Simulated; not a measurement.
# InSb3: a frozen normal mode, part 2 of 3

This session takes InSb3 and sets out to trace the energy along mode 17.

DFT PBE+D3(BJ), scalar-relativistic, plane waves, PAW. The steps go on from the part before.

## (8) x = 0.050 Å

input.yaml

```yaml
crystal:
  lattice:
    - [-4.7333130259, 0.0, 0.0]
    - [0.0, 4.7333130259, 4.7333130259]
    - [0.0, 4.7333130259, -4.7333130259]
  atoms:
    - { symbol: In, position: [0.9894365744, 0.0, 0.0] }
    - { symbol: In, position: [1.0105634256, 0.5, 0.5] }
    - { symbol: Sb, position: [0.5, 0.25, 0.75] }
    - { symbol: Sb, position: [0.5, 0.75, 0.25] }
    - { symbol: Sb, position: [0.0, 0.5, 0.0] }
    - { symbol: Sb, position: [0.0, 0.0, 0.5] }
    - { symbol: Sb, position: [0.5, 0.75, 0.75] }
    - { symbol: Sb, position: [0.5, 0.25, 0.25] }
basis:
  ecutwfc: 420
kpoints:
  mp_grid: { grid: [10, 8, 8] }
hamiltonian:
  xc: pbe
  dispersion: d3bj
scf:
  occupations: { method: gaussian, width: 0.15 }
output:
  forces: true
  stress: true
  eigenvalues: true
  write_density: true
  write_potential: true
  elf: true
  volumetric_format: npy
```

The run is started by

```console
$ dft run input.yaml --threads 2 --pin off --max-ram 5120MiB --backend cpu --events-out ev --progress --plain --runs-dir out
```

The log of the run:

```text
Warning: RAYON_NUM_THREADS=2 ignored (pool sized by the plan → 2); use --threads N
Engine: dft, x86_64-unknown-linux-gnu
Pseudopotentials: kind: paw
Pseudopotential: In, paw, valence charge 13, recommended cutoff 420 eV (normal), In.paw
Pseudopotential: Sb, paw, valence charge 15, recommended cutoff 420 eV (normal), Sb.paw
Functional definition: PBE
  parameter kappa = 0.804
  parameter beta = 0.06672455060314922
  exchange = pbe_x(kappa = kappa, mu = beta*pi^2/3)
  correlation = pbe_c(beta = beta)
Crystal: 8 atoms, lattice volume = 212.093 Å³
Basis set: ecut = 420 eV, 4199 PW (Γ), exchange–correlation on 64×90×90 points (8 copies of the dense FFT grid, shifted against one another)
Bands: 70, of which v1, the nominal top of the filled ones, is band 58 counted from 1 (57 counted from 0)
Symmetry: 16 space group operations
Space group: P4/nmm (ITA 129), of the structure as read, at distance tolerance 6.0e-5 Å
k-points: 90 of 640
Non-local potential: In, projectors of the file, l = 0: 2, l = 1: 2, l = 2: 2, l = 3: 2
Non-local potential: Sb, projectors of the file, l = 0: 2, l = 1: 2, l = 2: 2, l = 3: 2
PAW form: soft (Blöchl's): semilocal exchange-correlation on the pseudo side does not see the compensation charge
PAW one-centre angular grid: In, 590 points (default); XC on 64 Gauss nodes
PAW one-centre angular grid: Sb, 590 points (default); XC on 64 Gauss nodes
Initial density: superposition of atomic densities (neutral atoms: chi_scale 0, normalization atom), corrected by the library's trained network
Initial wavefunctions: pseudopotential atomic-orbital guess
Functional: x = pbe(κ = 0.804, μ = 0.2195149727645171), c = pbe(β = 0.06672455060314922)
SCF iter   1: F=—  HF=-50104.903991 eV  |F-HF|=—  |Δ(HF+E_count)|=         —  Δρ=1.16e-3  dr2=5.97e-3  ethr=1.77e-3  ⟨swp⟩=9.2  Hψ=26174  notcnv=0  defer=2
preconditioner: auto → Kerker (q_TF=auto, 2.467 Å⁻¹)  [metal: Δε(μ)=0.027 eV  Ē_g=10.830 eV  σ=0.150 eV  W_gap=0.10  n_scr=46 (ndim 8)  ℏωp=19.1 eV  f_vac=0.000  D(μ)=3.59/eV (n_scr^D=18)]
SCF iter   2: F=—  HF=-50104.897600 eV  |F-HF|=—  |Δ(HF+E_count)|=   6.39e-3  Δρ=8.15e-4  dr2=2.43e-3  ethr=5.15e-6  ⟨swp⟩=2.0  Hψ=12423  notcnv=0  defer=4
SCF iter   3: F=—  HF=-50104.897234 eV  |F-HF|=—  |Δ(HF+E_count)|=   3.66e-4  Δρ=3.89e-4  dr2=7.64e-4  ethr=2.09e-6  ⟨swp⟩=2.3  Hψ=7691  notcnv=0  defer=4
SCF iter   4: F=—  HF=-50104.897075 eV  |F-HF|=—  |Δ(HF+E_count)|=   1.58e-4  Δρ=1.80e-4  dr2=4.18e-5  ethr=6.58e-7  ⟨swp⟩=2.1  Hψ=7526  notcnv=0  defer=4
SCF iter   5: F=—  HF=-50104.897049 eV  |F-HF|=—  |Δ(HF+E_count)|=   2.65e-5  Δρ=7.06e-5  dr2=5.77e-6  ethr=3.60e-8  ⟨swp⟩=2.0  Hψ=11242  notcnv=0  defer=4
SCF iter   6: F=—  HF=-50104.897046 eV  |F-HF|=—  |Δ(HF+E_count)|=   2.63e-6  Δρ=9.80e-6  dr2=1.83e-7  ethr=4.97e-9  ⟨swp⟩=2.0  Hψ=11198  notcnv=0  defer=4
SCF iter   7: F=-50104.897046 eV  HF=-50104.897046 eV  |F-HF|=1.23e-8  |Δ(HF+E_count)|=   4.43e-8  Δρ=2.61e-6  dr2=1.92e-8  ethr=8.62e-11  ⟨swp⟩=14.2  Hψ=43116  notcnv=0
SCF 1 converged in 7 iterations: F = -50104.897046 eV  dr2 = 1.92e-8
SCF converged after 7 iterations
Free energy (F): -50104.897046 eV
Harris-Foulkes:  -50104.897046 eV  (|F-HF|=1.23e-8)
Internal energy: -50104.856719 eV  (E = F + TS)
E sigma→0 (E₀):  -50104.876883 eV
Entropy (-TS):   -0.040327 eV (-5.041 meV/atom)
Fermi energy:    11.467709 eV
--- Per-component energies (eV) ---
  E_band       = -897.801714
  E_kinetic    = 1724.108683
  E_local      = -10733.015818  (includes V_loc(G=0)·N_el)
  E_nonlocal   = 2901.470524
  E_hartree    = 4771.230598
  E_xc         = -1264.855951
  E_vxc        = -780.081271  (∫ρ·V_xc dr)
  E_paw        = -35749.864624  (= ΣΔE_a)
  E_vpaw       = -3552.731053  (= ΣTr[D̂ρ^β])
  E_aug_tail   = 0.000043  (compensation charges beyond the density's cutoff)
  E_ewald      = -11750.106003
  E_disp       = -3.824170  (pairwise vdW)
  E_smearing   = -0.040327  (= −TS)
  E_closure    = 0.000000  (closes the sum)
  Σ components = -50104.897046   (vs F -50104.897046, Δ=0.00e0)
--- Forces (eV/Å), atoms counted from 1 ---
  atom   1  In    -0.10153336    -0.00000000     0.00000000
  atom   2  In     0.10153336     0.00000000     0.00000000
  atom   3  Sb    -0.00000000     0.00000000     0.00000000
  atom   4  Sb     0.00000000     0.00000000    -0.00000000
  atom   5  Sb     0.00000000     0.00000000    -0.00000000
  atom   6  Sb     0.00000000     0.00000000     0.00000000
  atom   7  Sb     0.00000000    -0.00000000     0.00000000
  atom   8  Sb     0.00000000     0.00000000     0.00000000
  max |Σ_I F_I| component: 4.16e-17 eV/Å
--- Stress (GPa, compression-positive) ---
        0.265141      -0.000000       0.000000
       -0.000000      -0.048724      -0.000000
        0.000000      -0.000000      -0.048724
  P = ⅓ Tr σ = 0.0559 GPa (0.559 kbar)
--- Band table (eV; the first three rows and the last of 90) ---
  k-point 0: bands = ["-17.8349", "-17.8349", "-17.8304", "-17.8266", "-17.7984", "-17.7984", "-17.7890", "-17.7825", "-17.7810", "-17.7810", "-17.7798", "-17.7723", "-17.7703", "-17.7703", "-17.7669", "-17.7658", "-17.7633", "-17.7619", "-17.7599", "-17.7570", "-17.7570", "-17.7515", "-17.7515", "-17.7417", "-17.7292", "-17.7292", "-17.7171", "-17.7171", "-17.7125", "-17.7123", "-3.1025", "-3.0755", "-3.0750", "-3.0686", "-3.0686", "-3.0590", "-3.0551", "-3.0551", "-3.0550", "-3.0393", "-1.0193", "1.7629", "1.7975", "1.7975", "4.0572", "4.0623", "4.6547", "6.9804", "6.9804", "6.9850", "7.9200", "8.9773", "9.8413", "9.8413", "10.0400", "10.3186", "10.3186", "11.1116", "11.9524", "11.9524", "11.9552", "12.4879", "13.2730", "13.2756", "13.2756", "14.9413", "15.1810", "16.3094", "16.3109", "16.5696"]
  k-point 1: bands = ["-17.8339", "-17.8335", "-17.8283", "-17.8254", "-17.8001", "-17.7960", "-17.7927", "-17.7892", "-17.7855", "-17.7794", "-17.7715", "-17.7706", "-17.7703", "-17.7700", "-17.7660", "-17.7655", "-17.7634", "-17.7619", "-17.7598", "-17.7577", "-17.7530", "-17.7521", "-17.7512", "-17.7421", "-17.7315", "-17.7284", "-17.7184", "-17.7179", "-17.7151", "-17.7129", "-3.1002", "-3.0743", "-3.0743", "-3.0682", "-3.0681", "-3.0596", "-3.0562", "-3.0557", "-3.0556", "-3.0409", "-0.9693", "1.2465", "1.8486", "2.2452", "3.8770", "3.9974", "4.8243", "6.7512", "7.0433", "7.2505", "8.3012", "8.7736", "9.5539", "9.8535", "9.9715", "10.3621", "10.7088", "11.3641", "11.6521", "11.8568", "11.9425", "12.7250", "12.9354", "13.1140", "13.2260", "14.5163", "14.8934", "16.3043", "16.4905", "16.5254"]
  k-point 2: bands = ["-17.8311", "-17.8294", "-17.8241", "-17.8206", "-17.8041", "-17.8029", "-17.7947", "-17.7911", "-17.7893", "-17.7784", "-17.7699", "-17.7697", "-17.7692", "-17.7652", "-17.7650", "-17.7638", "-17.7617", "-17.7600", "-17.7586", "-17.7583", "-17.7537", "-17.7501", "-17.7455", "-17.7429", "-17.7377", "-17.7262", "-17.7227", "-17.7225", "-17.7204", "-17.7144", "-3.0938", "-3.0724", "-3.0709", "-3.0670", "-3.0666", "-3.0611", "-3.0599", "-3.0574", "-3.0571", "-3.0453", "-0.8196", "0.7039", "2.0010", "2.6220", "3.4642", "3.8239", "5.2606", "6.4632", "7.2168", "7.9034", "8.4940", "8.9407", "8.9973", "9.8652", "10.1370", "10.4908", "10.8149", "11.1047", "11.6058", "11.8990", "12.0097", "12.5209", "12.7366", "13.1832", "13.3723", "13.5406", "14.4249", "15.1844", "16.6912", "16.9104"]
  k-point 89: bands = ["-17.8048", "-17.8048", "-17.8040", "-17.8040", "-17.7895", "-17.7895", "-17.7792", "-17.7792", "-17.7783", "-17.7783", "-17.7733", "-17.7733", "-17.7708", "-17.7708", "-17.7705", "-17.7705", "-17.7698", "-17.7698", "-17.7619", "-17.7619", "-17.7548", "-17.7548", "-17.7488", "-17.7488", "-17.7461", "-17.7461", "-17.7358", "-17.7358", "-17.7328", "-17.7328", "-3.1025", "-3.1025", "-3.0687", "-3.0687", "-3.0686", "-3.0686", "-3.0594", "-3.0594", "-3.0389", "-3.0389", "1.7668", "1.7668", "1.7933", "1.7933", "1.7956", "1.7956", "4.6615", "4.6615", "8.9772", "8.9772", "9.8346", "9.8346", "9.8378", "9.8378", "10.0431", "10.0431", "10.3173", "10.3173", "10.3244", "10.3244", "11.1150", "11.1150", "12.4857", "12.4857", "14.9386", "14.9386", "15.1775", "15.1775", "16.9677", "16.9677"]
```

Run time: 45 s. Hardware: 2 threads of Intel Xeon at 2.70GHz, shared host; peak memory 1.1 GiB.

Density in a lattice plane of the grid's cell (edges 6.69 and 6.69 Å, at 0.000 of the third edge), which holds In and Sb.

Values in e/Å³, 12 rows by 12 columns:
```
 4.00  1.39  0.22  0.12  0.27  1.26  4.34  1.26  0.27  0.12  0.22  1.39
 0.35  0.22  0.10  0.07  0.12  0.27  0.40  0.27  0.12  0.07  0.10  0.22
 0.15  0.12  0.07  0.05  0.07  0.12  0.15  0.12  0.07  0.05  0.07  0.12
 0.40  0.27  0.12  0.07  0.10  0.22  0.35  0.22  0.10  0.07  0.12  0.27
 4.34  1.26  0.27  0.12  0.22  1.39  4.00  1.39  0.22  0.12  0.27  1.26
23.08  4.34  0.40  0.15  0.35  4.00 12.81  4.00  0.35  0.15  0.40  4.34
 4.34  1.26  0.27  0.12  0.22  1.39  4.00  1.39  0.22  0.12  0.27  1.26
 0.40  0.27  0.12  0.07  0.10  0.22  0.35  0.22  0.10  0.07  0.12  0.27
 0.15  0.12  0.07  0.05  0.07  0.12  0.15  0.12  0.07  0.05  0.07  0.12
 0.35  0.22  0.10  0.07  0.12  0.27  0.40  0.27  0.12  0.07  0.10  0.22
 4.00  1.39  0.22  0.12  0.27  1.26  4.34  1.26  0.27  0.12  0.22  1.39
12.81  4.00  0.35  0.15  0.40  4.34 23.08  4.34  0.40  0.15  0.35  4.00
```
Columns run along the first of these edges and rows up along the second, over one cell in 12 and 12 even steps from the bottom left corner. Atoms in the plane (fractional): In at (0.00, 0.00), In at (0.50, 0.50), Sb at (0.50, 0.00), Sb at (0.00, 0.50).

ELF in the same plane.

Ten even steps from ' ' (0.00) to '@' (0.47):
```
  ..==**++==++@@@@##==      ==##@@@@++==++**==..
==++**++======##@@%%##++==++##%%@@##======++**++
++++++====----==%%@@@@%%%%%%@@@@%%==----====++++
++======::::::::==##%%@@@@@@%%##==::::::::======
**++++--::......::--++++**++++--::......::--++++
@@@@%%##==::::::::======++======::::::::==##%%@@
%%%%@@@@%%==----====++++++++++====----==%%@@@@%%
==++##%%@@##======++**++==++**++======##@@%%##++
    ==##@@@@++==++**==..  ..==**++==++@@@@##==  
    ::##@@@@**++++**::      ::**++++**@@@@##::  
    ==##@@@@++==++**==..  ..==**++==++@@@@##==  
==++##%%@@##======++**++==++**++======##@@%%##++
%%%%@@@@%%==----====++++++++++====----==%%@@@@%%
@@@@%%##==::::::::======++======::::::::==##%%@@
**++++--::......::--++++**++++--::......::--++++
++======::::::::==##%%@@@@@@%%##==::::::::======
++++++====----==%%@@@@%%%%%%@@@@%%==----====++++
==++**++======##@@%%##++==++##%%@@##======++**++
  ..==**++==++@@@@##==      ==##@@@@++==++**==..
    ::**++++**@@@@##::      ::##@@@@**++++**::  
```
Columns run along the first of these edges and rows up along the second, over one cell in 24 and 20 even steps from the bottom left corner. Atoms in the plane (fractional): In at (0.00, 0.00), In at (0.50, 0.50), Sb at (0.50, 0.00), Sb at (0.00, 0.50).

Both are smooth fields of the valence electrons: close to the nuclei they are not physical.

Maxima of ELF outside the ion cores: 0.48 beside Sb, off the lines to its neighbours, 1.3 Å from Sb.

[end of part 2 of 3]
